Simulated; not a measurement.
# Kr in [Kr]: an all-electron calculation

What are the levels of neutral krypton, how large are its shells, and how does its energy divide?

Method: scalar-relativistic Kohn-Sham, exchange-only PBE, spin-polarised, spherical densities, finite nucleus. Code: a radial shooting solver on a logarithmic mesh, Libxc functionals.

**1. The system**

| Item | Value |
| --- | --- |
| element | krypton (Z = 36) |
| charge | 0 |
| electrons | 36 |
| configuration | [Kr] |
| nuclear rms radius | 4.1884 fm |

Outer shells as boxes (Hund's rule):

Kr
```
[Ar] core
3d [↑↓][↑↓][↑↓][↑↓][↑↓]
4s [↑↓]
4p [↑↓][↑↓][↑↓]
```

**2. The run**

The run's settings:

```text
Z 36
configuration [Kr] 5s0 4d0 5p0 4f0
relativity scalar-relativistic
functional pbe,
spin polarised
nucleus finite rms 4.1884 fm
c 137.035999084
```

Q: Predict the outcome of this run.

The runs gave:

| quantity | value |
| --- | --- |
| total energy | -2788.48274 hartree |
| exchange-correlation share of it | 3.40 % |
| −T/E | 1.0234 |
| highest occupied level | 4p, -8.291 eV |
| most extended occupied level | 4p up, <r> = 1.97 bohr |
| radius at density 0.001 e/bohr³ | 4.09 bohr |
| maxima of the radial density | 3 |
| ionisation energy, NIST | 14.000 (exp.) eV |

What this shows: The radial density shows 3 maxima for 4 occupied principal shells; where shells overlap, one shows as a shoulder or not at all. Relativity lifts −T/E to 1.023. Minus the highest eigenvalue, 8.291 eV, is 59 % of the tabulated ionisation energy (14.000 eV); the potential of a semilocal functional falls off too fast, so its top eigenvalue is too shallow. 

**Sources of the measured values.**

NIST reports: ionisation energy of Kr 13.9996 eV.

Time and hardware: the run behind this took 0.19 s of wall time on one thread (processor not recorded).
